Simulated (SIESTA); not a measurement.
Runs of SIESTA 5.4.2 on HfB. The structure is cubic, space group Fm-3m (No. 225). Conventional cell: a = 4.620 Å, b = 4.620 Å, c = 4.620 Å, α = 90.00°, β = 90.00°, γ = 90.00°. Around Hf (site symmetry m-3m) lie 6 B at 2.31 Å. Around B (site symmetry m-3m) lie 6 Hf at 2.31 Å. 

```tsv
task	level	potentials or basis	cell	k mesh	optimiser	force tolerance	stress tolerance (GPa)	grid cutoff	energy shift	gap on the mesh (eV)	pressure (GPa)	relaxed volume (Å³/atom)
relaxation of cell and atoms	PBEsol	PseudoDojo 0.5 standard (PBE files), DZP (energy shift 0.002 Ry)	relaxed	8 × 8 × 8	Broyden	0.01 eV/Å	0.05	1200 Ry	0.002 Ry	none	0.0	13.86
single point	PBE	PseudoDojo 0.4 standard (PBE files), DZP (energy shift 0.002 Ry)	as given	10 × 10 × 10	-	-	-	800 Ry	0.002 Ry	none	31.8	-
relaxation of the atoms	PBEGcGxLO	PseudoDojo 0.4 standard (PBE files), TZP (energy shift 0.01 Ry)	atoms relaxed	10 × 10 × 10	-	0.02 eV/Å	-	800 Ry	0.01 Ry	none	22.7	-
single point	PBE	PseudoDojo 0.4 standard (PBE files), DZP (energy shift 0.003 Ry; two zetas on semicore shells)	as given	10 × 10 × 10	-	-	-	800 Ry	0.003 Ry	none	31.7	-
relaxation of cell and atoms	PBE	PseudoDojo 0.4 standard (PBE files), DZP (energy shift 0.003 Ry; two zetas on semicore shells)	relaxed	8 × 8 × 8	Broyden	0.01 eV/Å	0.05	1200 Ry	0.003 Ry	none	0.0	(a)
```

Alike in all rows: no spin polarisation; smearing fermi-dirac 0.05 eV.

Question: Fill in the values left out.

Answer: (a) 14.20.

Caveats: the basis of atomic orbitals isn't converged, which shifts pressures, moduli and gaps; semicore shells carry a single zeta, which can move pressures by several GPa and volumes by a few percent (some runs); the potentials were made for another functional, which shifts forces and pressure (some runs); the pressure on the cell as given is tens of GPa (some runs); short orbitals over semicore shells can move pressures by several GPa (some runs); the volume moved by +12 % from the deposited cell, more than functionals usually miss (some runs); the volume moved by over 15 % (some runs).

A k mesh can miss the band edges, and the runs leave out spin-orbit coupling on Hf.

A gap of «none» marks a metal or a gap under the smearing width.

Not every run made on this cell is shown here.

Wall-clock times with 2 atoms in the input: PBEGcGxLO relaxation, 73 s; PBE single point (2 runs), 90 s to 2.1 min each; PBE cell relaxation, 4.8 min; PBEsol cell relaxation, 10 min. They ran on one thread of various AMD EPYC, Arm Neoverse and Intel Xeon processors. Launch command of the longest: `siesta < HfB.fdf > HfB.out 2>&1`. This isn't a like-for-like benchmark. The hosts were shared with other jobs.
